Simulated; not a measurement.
# WCl5: a trial structure relaxed, part 2 of 3

Where does WCl5 go from the start given, structure listed in a database for this formula (C2/m, No. 12)?

DFT PBE, scalar-relativistic, plane waves, PAW. The steps go on from the part before.

## Step 3: Relaxing cell and atoms

Changes to input.yaml since step 2:

```diff
@@ -45,3 +45,3 @@
 kpoints:
-  mp_grid: { grid: [2, 2, 4] }
+  mp_grid: { grid: [4, 4, 6] }
 hamiltonian:
@@ -50,3 +50,2 @@
   occupations: { method: gaussian, width: 0.1 }
-  lower_state_search: "off"
 output:
@@ -55 +54,10 @@
   eigenvalues: true
+  write_density: true
+  write_potential: true
+  elf: true
+  volumetric_format: npy
+relax:
+  adjacent_minimum: "off"
+  f_tol: 0.01
+  max_steps: 80
+  cell: { stress_tol: 0.05 }
```

Command:

```
$ dft run input.yaml --threads 8 --pin off --max-ram 20480MiB --backend cpu --events-out ev --progress --plain --runs-dir out
```

Output:

```text
Warning: RAYON_NUM_THREADS=8 ignored (pool sized by the plan → 8); use --threads N
Engine: dft, x86_64-unknown-linux-gnu
Pseudopotentials: kind: paw
Pseudopotential: W, paw, valence charge 14, recommended cutoff 420 eV (normal), W.paw
Pseudopotential: Cl, paw, valence charge 7, recommended cutoff 420 eV (normal), Cl.paw
Functional definition: PBE
  parameter kappa = 0.804
  parameter beta = 0.06672455060314922
  exchange = pbe_x(kappa = kappa, mu = beta*pi^2/3)
  correlation = pbe_c(beta = beta)
Crystal: 36 atoms, lattice volume = 990.391 Å³
Basis set: ecut = 420 eV, 19417 PW (Γ), exchange–correlation on 180×180×90 points (8 copies of the dense FFT grid, shifted against one another)
Bands: 183, of which v1, the nominal top of the filled ones, is band 147 counted from 1 (146 counted from 0)
Symmetry: 4 space group operations
Space group: C2/m (ITA 12), of the structure as read, at distance tolerance 1.0e-4 Å
k-points: 34 of 96
Non-local potential: W, projectors of the file, l = 0: 3, l = 1: 2, l = 2: 2, l = 3: 1
Non-local potential: Cl, projectors of the file, l = 0: 2, l = 1: 2, l = 2: 2
PAW form: soft (Blöchl's): semilocal exchange-correlation on the pseudo side does not see the compensation charge
PAW one-centre angular grid: W, 590 points (default); XC on 64 Gauss nodes
PAW one-centre angular grid: Cl, 110 points (default); XC on 64 Gauss nodes
Initial density: superposition of atomic densities (neutral atoms: chi_scale 0, normalization atom), corrected by the library's trained network
Initial wavefunctions: pseudopotential atomic-orbital guess
Functional: x = pbe(κ = 0.804, μ = 0.2195149727645171), c = pbe(β = 0.06672455060314922)
SCF iter   1: F=—  HF=-94723.273808 eV  |F-HF|=—  |Δ(HF+E_count)|=         —  Δρ=7.05e-3  dr2=7.21e-1  ethr=1.77e-3  ⟨swp⟩=6.0  Hψ=25125  notcnv=0  defer=154
preconditioner: auto → LDOS  [metal: Δε(μ)=0.001 eV  Ē_g=9.535 eV  σ=0.100 eV  W_gap=0.00  n_scr=188 (ndim 8)  ℏωp=18.5 eV  f_vac=0.097  D(μ)=60.98/eV (n_scr^D=630)  β→1.0]
SCF iter   2: F=—  HF=-94723.184752 eV  |F-HF|=—  |Δ(HF+E_count)|=   8.91e-2  Δρ=4.74e-3  dr2=2.39e-1  ethr=2.45e-4  ⟨swp⟩=2.0  Hψ=12038  notcnv=0  defer=305
SCF iter   3: F=—  HF=-94723.160785 eV  |F-HF|=—  |Δ(HF+E_count)|=   2.40e-2  Δρ=3.10e-3  dr2=1.24e-1  ethr=8.14e-5  ⟨swp⟩=3.0  Hψ=10939  notcnv=0  defer=305
SCF iter   4: F=—  HF=-94723.149296 eV  |F-HF|=—  |Δ(HF+E_count)|=   1.15e-2  Δρ=1.70e-3  dr2=5.27e-2  ethr=4.20e-5  ⟨swp⟩=1.0  Hψ=5685  notcnv=0  defer=305
SCF iter   5: F=—  HF=-94723.143792 eV  |F-HF|=—  |Δ(HF+E_count)|=   5.50e-3  Δρ=1.02e-3  dr2=2.39e-2  ethr=1.79e-5  ⟨swp⟩=2.0  Hψ=5971  notcnv=0  defer=305
SCF iter   6: F=—  HF=-94723.141876 eV  |F-HF|=—  |Δ(HF+E_count)|=   1.92e-3  Δρ=7.01e-4  dr2=1.05e-2  ethr=8.12e-6  ⟨swp⟩=1.3  Hψ=5722  notcnv=0  defer=305
SCF iter   7: F=—  HF=-94723.141175 eV  |F-HF|=—  |Δ(HF+E_count)|=   7.00e-4  Δρ=4.84e-4  dr2=5.17e-3  ethr=3.58e-6  ⟨swp⟩=1.3  Hψ=5703  notcnv=0  defer=305
SCF iter   8: F=—  HF=-94723.140660 eV  |F-HF|=—  |Δ(HF+E_count)|=   5.15e-4  Δρ=2.65e-4  dr2=1.93e-3  ethr=1.76e-6  ⟨swp⟩=1.0  Hψ=5685  notcnv=0  defer=305
SCF iter   9: F=—  HF=-94723.140391 eV  |F-HF|=—  |Δ(HF+E_count)|=   2.69e-4  Δρ=1.36e-4  dr2=2.33e-4  ethr=6.56e-7  ⟨swp⟩=2.3  Hψ=7183  notcnv=0  defer=305
SCF iter  10: F=—  HF=-94723.140383 eV  |F-HF|=—  |Δ(HF+E_count)|=   8.43e-6  Δρ=5.65e-5  dr2=2.51e-5  ethr=7.93e-8  ⟨swp⟩=2.3  Hψ=8498  notcnv=0  defer=305
SCF iter  11: F=—  HF=-94723.140127 eV  |F-HF|=—  |Δ(HF+E_count)|=   2.55e-4  Δρ=1.96e-5  dr2=4.06e-6  ethr=8.55e-9  ⟨swp⟩=2.3  Hψ=9973  notcnv=0  defer=342
SCF iter  12: F=—  HF=-94723.140128 eV  |F-HF|=—  |Δ(HF+E_count)|=   7.77e-7  Δρ=8.54e-6  dr2=1.29e-6  ethr=1.38e-9  ⟨swp⟩=2.3  Hψ=10327  notcnv=0  defer=342
SCF iter  13: F=—  HF=-94723.140128 eV  |F-HF|=—  |Δ(HF+E_count)|=   1.48e-7  Δρ=5.35e-6  dr2=7.71e-7  ethr=4.38e-10  ⟨swp⟩=1.0  Hψ=5685  notcnv=0  defer=342
SCF iter  14: F=—  HF=-94723.140128 eV  |F-HF|=—  |Δ(HF+E_count)|=   2.37e-8  Δρ=3.96e-6  dr2=3.76e-7  ethr=2.62e-10  ⟨swp⟩=1.0  Hψ=5685  notcnv=0  defer=342
SCF iter  15: F=—  HF=-94723.140128 eV  |F-HF|=—  |Δ(HF+E_count)|=   1.31e-8  Δρ=3.41e-6  dr2=2.16e-7  ethr=1.28e-10  ⟨swp⟩=1.0  Hψ=5685  notcnv=0  defer=342
SCF iter  16: F=-94723.140128 eV  HF=-94723.140128 eV  |F-HF|=1.53e-8  |Δ(HF+E_count)|=   1.62e-8  Δρ=1.27e-6  dr2=2.32e-8  ethr=3.40e-11  ⟨swp⟩=17.0  Hψ=46408  notcnv=0
SCF 1 converged in 16 iterations: F = -94723.140128 eV  dr2 = 2.32e-8
relax step   1: F+E_penalty+E_count = -94723.14012829 eV  Δ(F+E_penalty+E_count) = +0.000e0 eV  max|allowed force component| = 2.156e-1 eV/Å  Δτ_max = 0.0000 Å  P = +0.994 GPa  Ω = 990.391 Å³  (16 SCF iters, dr2 threshold 1.00e-7 eV, accepted)
[... from here on, the SCF cycles and remarks between the steps are left out ...]
relax step   2: F+E_penalty+E_count = -94723.45710500 eV  Δ(F+E_penalty+E_count) = -3.170e-1 eV  max|allowed force component| = 1.410e-1 eV/Å  Δτ_max = 0.1298 Å  P = +0.348 GPa  Ω = 1111.135 Å³  energy of the carried Pulay correction = -6.986e-3 eV  (12 SCF iters, dr2 threshold 3.60e-6 eV, accepted)
relax step   3: F+E_penalty+E_count = -94723.57035428 eV  Δ(F+E_penalty+E_count) = -1.132e-1 eV  max|allowed force component| = 5.793e-1 eV/Å  Δτ_max = 0.1913 Å  P = -0.252 GPa  Ω = 1186.034 Å³  energy of the carried Pulay correction = -1.093e-2 eV  (12 SCF iters, dr2 threshold 1.24e-6 eV, accepted)
relax step   4: F+E_penalty+E_count = -94723.60009473 eV  Δ(F+E_penalty+E_count) = -2.974e-2 eV  max|allowed force component| = 3.158e-1 eV/Å  Δτ_max = 0.1276 Å  P = +0.066 GPa  Ω = 1147.200 Å³  energy of the carried Pulay correction = -8.921e-3 eV  (12 SCF iters, dr2 threshold 3.60e-6 eV, accepted)
relax step   5: F+E_penalty+E_count = -94723.69023078 eV  Δ(F+E_penalty+E_count) = -9.014e-2 eV  max|allowed force component| = 7.972e-2 eV/Å  Δτ_max = 0.0599 Å  P = +0.020 GPa  Ω = 1169.707 Å³  energy of the carried Pulay correction = -1.010e-2 eV  (9 SCF iters, dr2 threshold 3.60e-6 eV, accepted)
relax step   6: F+E_penalty+E_count = -94723.69918162 eV  Δ(F+E_penalty+E_count) = -8.951e-3 eV  max|allowed force component| = 4.542e-2 eV/Å  Δτ_max = 0.0259 Å  P = -0.044 GPa  Ω = 1170.406 Å³  energy of the carried Pulay correction = -1.013e-2 eV  (10 SCF iters, dr2 threshold 3.97e-7 eV, accepted)
relax step   7: F+E_penalty+E_count = -94723.70110640 eV  Δ(F+E_penalty+E_count) = -1.925e-3 eV  max|allowed force component| = 8.308e-3 eV/Å  Δτ_max = 0.0123 Å  P = +0.008 GPa  Ω = 1172.307 Å³  energy of the carried Pulay correction = -1.023e-2 eV  (9 SCF iters, dr2 threshold 1.29e-7 eV, accepted)
relax step   8: F+E_penalty+E_count = -94723.71784520 eV  Δ(F+E_penalty+E_count) = -1.674e-2 eV  max|allowed force component| = 8.198e-3 eV/Å  Δτ_max = 0.0000 Å  P = +0.022 GPa  Ω = 1172.307 Å³  stress off target by 3.24e-2 GPa  SCF on the basis re-selected at this cell (its energy is not comparable with the rows above)  (9 SCF iters)
basis re-selected at this cell: Δ(F+E_penalty+E_count) = -1.674e-2 eV, ΔP = +0.014 GPa vs the last step (what re-selecting the basis moved, of the pressure what is left beyond the Pulay correction that the steps carried, after the strain that the cell walked since its last selection, with what the two solves' SCF thresholds leave and, on support functions, any second-order correction that the steps lacked; it is no measure of the basis error at this ecutwfc). This SCF's stress stands 3.24e-2 GPa from its target on what of the cell is left free (relax.cell.stress_tol is 5.00e-2 GPa) and its largest allowed force component is 8.20e-3 eV/Å (relax.f_tol is 1.00e-2 eV/Å): within both
SCF converged after 9 iterations
Free energy (F): -94723.717845 eV
Harris-Foulkes:  -94723.717845 eV  (|F-HF|=2.04e-10)
Internal energy: -94723.444095 eV  (E = F + TS)
E sigma→0 (E₀):  -94723.580970 eV
Entropy (-TS):   -0.273750 eV (-7.604 meV/atom)
Fermi energy:    2.588755 eV
--- Per-component energies (eV) ---
  E_band       = -3304.544240
  E_kinetic    = 7485.395282
  E_local      = -24123.633554  (includes V_loc(G=0)·N_el)
  E_nonlocal   = 855.377963
  E_hartree    = 9088.241285
  E_xc         = -4784.007310
  E_vxc        = -5050.396521  (∫ρ·V_xc dr)
  E_paw        = -71146.791228  (= ΣΔE_a)
  E_vpaw       = -647.771558  (= ΣTr[D̂ρ^β])
  E_aug_tail   = 0.002390  (compensation charges beyond the density's cutoff)
  E_ewald      = -12098.028924
  E_smearing   = -0.273750  (= −TS)
  E_closure    = -0.000000  (closes the sum)
  Σ components = -94723.717845   (vs F -94723.717845, Δ=0.00e0)
--- Forces (eV/Å), atoms counted from 1 ---
  atom   1  W      0.00507008     0.00506505     0.00256866
  atom   2  W     -0.00507008     0.00506505    -0.00256866
  atom   3  W     -0.00507008    -0.00506505    -0.00256866
  atom   4  W      0.00507008    -0.00506505     0.00256866
  atom   5  W     -0.00000000     0.00819850    -0.00000000
  atom   6  W      0.00000000    -0.00819850     0.00000000
  atom   7  Cl     0.00100144     0.00019960    -0.00115993
  atom   8  Cl    -0.00100144     0.00019960     0.00115993
  atom   9  Cl    -0.00100144    -0.00019960     0.00115993
  atom  10  Cl     0.00100144    -0.00019960    -0.00115993
  atom  11  Cl    -0.00194740    -0.00019397    -0.00239770
  atom  12  Cl     0.00194740    -0.00019397     0.00239770
  atom  13  Cl     0.00403942    -0.00000000    -0.00018252
  atom  14  Cl    -0.00403942     0.00000000     0.00018252
  atom  15  Cl    -0.00058536     0.00192427     0.00146035
  atom  16  Cl     0.00058536     0.00192427    -0.00146035
  atom  17  Cl     0.00058536    -0.00192427    -0.00146035
  atom  18  Cl    -0.00058536    -0.00192427     0.00146035
  atom  19  Cl     0.00359709     0.00168544     0.00701603
  atom  20  Cl    -0.00359709     0.00168544    -0.00701603
  atom  21  Cl    -0.00359709    -0.00168544    -0.00701603
  atom  22  Cl     0.00359709    -0.00168544     0.00701603
  atom  23  Cl    -0.00286969     0.00000000    -0.00281153
  atom  24  Cl     0.00286969    -0.00000000     0.00281153
  atom  25  Cl     0.00092654     0.00254739    -0.00078201
  atom  26  Cl    -0.00092654     0.00254739     0.00078201
  atom  27  Cl    -0.00092654    -0.00254739     0.00078201
  atom  28  Cl     0.00092654    -0.00254739    -0.00078201
  atom  29  Cl    -0.00296361     0.00099388     0.00269648
  atom  30  Cl     0.00296361     0.00099388    -0.00269648
  atom  31  Cl     0.00296361    -0.00099388    -0.00269648
  atom  32  Cl    -0.00296361    -0.00099388     0.00269648
  atom  33  Cl    -0.00121904    -0.00000000    -0.00132753
  atom  34  Cl     0.00121904     0.00000000     0.00132753
  atom  35  Cl    -0.00194740     0.00019397    -0.00239770
  atom  36  Cl     0.00194740     0.00019397     0.00239770
  max |Σ_I F_I| component: 2.71e-20 eV/Å
--- Stress (GPa, compression-positive) ---
        0.026931       0.000000      -0.001497
        0.000000       0.006295      -0.000000
       -0.001497      -0.000000       0.032043
  P = ⅓ Tr σ = 0.0218 GPa (0.218 kbar)
--- Band table (eV; the first three rows and the last of 34) ---
  k-point 0: bands = ["-73.5013", "-73.5013", "-73.5011", "-73.5011", "-73.5006", "-73.5005", "-37.8142", "-37.8136", "-37.8136", "-37.8136", "-37.8130", "-37.8130", "-37.6487", "-37.6487", "-37.6469", "-37.6469", "-37.6468", "-37.6450", "-37.6094", "-37.6089", "-37.6088", "-37.5985", "-37.5978", "-37.5978", "-14.0472", "-14.0124", "-14.0108", "-13.4713", "-13.4669", "-13.4510", "-13.2960", "-13.2917", "-13.2830", "-13.1860", "-13.1414", "-13.1385", "-13.0868", "-13.0850", "-13.0723", "-13.0720", "-13.0718", "-13.0469", "-13.0467", "-13.0339", "-13.0333", "-13.0061", "-13.0019", "-12.9871", "-12.8454", "-12.8417", "-12.8310", "-12.7534", "-12.7500", "-12.7386", "-3.9455", "-3.9394", "-3.8939", "-3.6662", "-3.5718", "-3.5575", "-3.5079", "-3.5017", "-3.4703", "-3.2104", "-3.1811", "-3.1751", "-3.1646", "-3.1553", "-3.1370", "-2.9786", "-2.9665", "-2.9277", "-2.8107", "-2.7847", "-2.7584", "-2.7361", "-2.7218", "-2.7137", "-2.7019", "-2.6226", "-2.6064", "-2.5068", "-2.4022", "-2.3569", "-2.2766", "-2.2032", "-2.1765", "-2.1313", "-2.0861", "-2.0405", "-2.0287", "-2.0008", "-1.9456", "-1.9329", "-1.9299", "-1.8603", "-1.6932", "-1.6515", "-1.6338", "-1.5232", "-1.5061", "-1.4710", "-1.4465", "-1.4398", "-1.4333", "-1.0678", "-1.0452", "-1.0350", "-0.8918", "-0.8441", "-0.8404", "-0.7684", "-0.7531", "-0.7500", "-0.6734", "-0.6540", "-0.5970", "-0.4927", "-0.4753", "-0.4399", "-0.4108", "-0.4062", "-0.3445", "-0.3232", "-0.3098", "-0.2285", "-0.2115", "-0.2031", "-0.1987", "-0.1877", "-0.1511", "-0.1469", "-0.1446", "-0.1149", "-0.0724", "-0.0206", "-0.0081", "0.0114", "0.0259", "0.0405", "0.0414", "0.1047", "0.1577", "0.1854", "2.4985", "2.5484", "2.5559", "2.5968", "2.6650", "2.6671", "2.6869", "2.7147", "2.7243", "2.7677", "2.7966", "2.7968", "2.8046", "2.8510", "2.8612", "2.8873", "2.9096", "2.9238", "4.7564", "4.7603", "4.8090", "5.5332", "5.5920", "5.6397", "5.7223", "5.7718", "5.8253", "5.8706", "5.8721", "5.8728", "6.8155", "8.1802", "8.1810", "8.3356", "8.3598", "8.7539", "8.7757", "8.8665", "9.0592"]
[... 3 lines left out ...]
--- Relaxed structure (7 steps of the walk, 7 accepted, 1 SCFs on fresh bases) ---
  F+E_penalty+E_count = -94723.71784520 eV   max|allowed force component| = 8.198e-3 eV/Å   (the final SCF, on the basis selected at the relaxed cell)
  cell:  # Å, volume = 1172.3068 Å³
    - [9.503984850246642, -9.314663391892088, 0.00032985444513095724]
    - [9.503984850246642, 9.314663391892088, 0.0003298544451306835]
    - [-0.7049722581084262, -9.434626874482472e-17, 6.621201259062991]
  atoms:
    - { symbol: W, position: [0.22610334805576027, 0.4393674370890476, 0.43182957725882226] }
    - { symbol: W, position: [0.5606325629109525, 0.7738966519442398, 0.5681704227411778] }
    - { symbol: W, position: [0.7738966519442398, 0.5606325629109525, 0.5681704227411778] }
    - { symbol: W, position: [0.4393674370890476, 0.22610334805576027, 0.43182957725882226] }
    - { symbol: W, position: [0.8932397055341103, 0.10676029446588972, 2.371692252312041e-19] }
    - { symbol: W, position: [0.10676029446588972, 0.8932397055341103, 2.303929616531697e-19] }
    - { symbol: Cl, position: [0.3105976626232699, 0.5046149428627319, 0.18491922525829355] }
    - { symbol: Cl, position: [0.4953850571372681, 0.6894023373767298, 0.8150807747417066] }
    - { symbol: Cl, position: [0.6894023373767298, 0.4953850571372681, 0.8150807747417066] }
    - { symbol: Cl, position: [0.5046149428627319, 0.3105976626232699, 0.18491922525829355] }
    - { symbol: Cl, position: [0.22075513471581357, 0.5891274393389466, 0.6161376632755822] }
    - { symbol: Cl, position: [0.4108725606610536, 0.7792448652841867, 0.38386233672441783] }
    - { symbol: Cl, position: [0.06632333625716608, 0.06632333625716608, 0.8866824528606047] }
    - { symbol: Cl, position: [0.933676663742834, 0.933676663742834, 0.11331754713939525] }
    - { symbol: Cl, position: [0.259646696130974, 0.8911037860459714, 0.8717347834155418] }
    - { symbol: Cl, position: [0.10889621395402851, 0.7403533038690259, 0.12826521658445825] }
    - { symbol: Cl, position: [0.7403533038690259, 0.10889621395402853, 0.12826521658445825] }
    - { symbol: Cl, position: [0.8911037860459714, 0.259646696130974, 0.8717347834155418] }
    - { symbol: Cl, position: [0.16661553615376656, 0.972838780436753, 0.30103013283028285] }
    - { symbol: Cl, position: [0.027161219563246915, 0.8333844638462334, 0.6989698671697172] }
    - { symbol: Cl, position: [0.8333844638462334, 0.02716121956324693, 0.6989698671697172] }
    - { symbol: Cl, position: [0.972838780436753, 0.16661553615376656, 0.30103013283028285] }
    - { symbol: Cl, position: [0.2689738087570224, 0.2689738087570224, 0.2696063187080993] }
    - { symbol: Cl, position: [0.7310261912429773, 0.7310261912429774, 0.7303936812919007] }
    - { symbol: Cl, position: [0.44441655625165155, 0.0761395975393963, 0.24785815925018365] }
    - { symbol: Cl, position: [0.9238604024606037, 0.5555834437483486, 0.7521418407498164] }
    - { symbol: Cl, position: [0.5555834437483486, 0.9238604024606037, 0.7521418407498164] }
    - { symbol: Cl, position: [0.0761395975393963, 0.44441655625165155, 0.24785815925018362] }
    - { symbol: Cl, position: [0.3545923761751273, 0.1611189272177083, 0.6786016800411847] }
    - { symbol: Cl, position: [0.8388810727822916, 0.6454076238248726, 0.3213983199588151] }
    - { symbol: Cl, position: [0.6454076238248726, 0.8388810727822916, 0.3213983199588151] }
    - { symbol: Cl, position: [0.16111892721770826, 0.3545923761751273, 0.6786016800411847] }
    - { symbol: Cl, position: [0.39668317519367774, 0.39668317519367774, 0.5937570791251101] }
    - { symbol: Cl, position: [0.603316824806322, 0.603316824806322, 0.40624292087488995] }
    - { symbol: Cl, position: [0.5891274393389466, 0.2207551347158136, 0.6161376632755822] }
    - { symbol: Cl, position: [0.7792448652841867, 0.41087256066105354, 0.38386233672441783] }
```

It took 11 min on 8 threads of Intel Xeon Platinum 8375C at 2.90GHz (Ice Lake), shared host; peak memory 10 GiB.

Relaxation path:

```
step  E - E(step 1) (eV/cell)  largest force component (eV/Å)  pressure (GPa)  volume (Å³)
   1                   0.0000                          0.2156            0.99       990.39
   2                  -0.3170                          0.1410            0.35      1111.14
   3                  -0.4302                          0.5793           -0.25      1186.03
   4                  -0.4600                          0.3158            0.07      1147.20
   5                  -0.5501                          0.0797            0.02      1169.71
   6                  -0.5591                          0.0454           -0.04      1170.41
   7                  -0.5610                          0.0083            0.01      1172.31
   8                  -0.5777                          0.0082            0.02      1172.31
```

Step 1 is the start. Step 8 repeats the geometry before it on a plane-wave basis chosen anew for that cell, so its energy need not be comparable with the rows above.

|  | before | after | change |
| --- | --- | --- | --- |
| a (Å) | 12.643 | 13.307 | +5.3 % |
| b (Å) | 12.643 | 13.307 | +5.3 % |
| c (Å) | 6.231 | 6.659 | +6.9 % |
| α (°) | 94.27 | 94.34 | +0.1 % |
| β (°) | 94.27 | 94.34 | +0.1 % |
| γ (°) | 90.65 | 88.85 | -2.0 % |
| volume (Å³/atom) | 27.51 | 32.56 | +18.4 % |
| shortest distance (Å) | 2.266 | 2.263 | -0.1 % |
| space group (0.01 Å) | C2/m | C2/m | same |

The end holds layers, chains or molecules that no bond joins, and this functional has no dispersion term, so the space between them comes out too large.

Forces and stress were held to the start's 4 operations: a distortion of lower symmetry was not tested.

Density in a lattice plane of the grid's cell (edges 13.31 and 6.66 Å, at 0.107 of the third edge), which holds W and Cl.

Values in e/Å³, 6 rows by 12 columns:
```
0.42 1.29 0.06 0.01 0.12 0.07 0.01 0.01 0.01 0.05 0.34 0.31
0.03 0.04 0.01 0.05 1.09 0.37 0.02 0.05 0.02 0.06 0.36 0.06
0.04 0.01 0.01 0.02 0.14 0.12 0.06 0.04 0.01 0.01 0.03 0.03
0.75 0.04 0.02 0.01 0.05 1.20 0.63 0.02 0.02 0.12 0.03 0.32
0.30 0.03 0.01 0.01 0.05 1.15 0.43 0.01 0.42 1.07 0.38 0.53
0.33 0.73 0.05 0.00 0.01 0.03 0.01 0.01 0.19 0.85 1.74 5.01
```
Columns run along the first of these edges and rows up along the second, over one cell in 12 and 6 even steps from the bottom left corner. Atoms in the plane (fractional): W at (0.89, 0.00), Cl at (0.74, 0.13).

ELF in the same plane.

Values, 6 rows by 12 columns:
```
0.73 0.89 0.48 0.02 0.59 0.52 0.00 0.01 0.01 0.07 0.33 0.15
0.08 0.42 0.01 0.46 0.89 0.81 0.02 0.36 0.06 0.42 0.77 0.21
0.34 0.01 0.01 0.04 0.50 0.12 0.08 0.19 0.05 0.02 0.11 0.03
0.87 0.09 0.12 0.01 0.14 0.82 0.78 0.02 0.12 0.67 0.04 0.74
0.57 0.02 0.01 0.00 0.28 0.87 0.82 0.01 0.80 0.56 0.47 0.28
0.40 0.88 0.47 0.00 0.00 0.11 0.07 0.01 0.77 0.83 0.45 0.39
```
Columns run along the first of these edges and rows up along the second, over one cell in 12 and 6 even steps from the bottom left corner. Atoms in the plane (fractional): W at (0.89, 0.00), Cl at (0.74, 0.13).

Both are smooth fields of the valence electrons: close to the nuclei they are not physical.

Maxima of ELF outside the ion cores: 0.91 beside Cl, off the lines to its neighbours, 0.8 Å from Cl; 0.90 in the shell around Cl, 0.8 Å from Cl.

(Continued in part 3 of 3.)
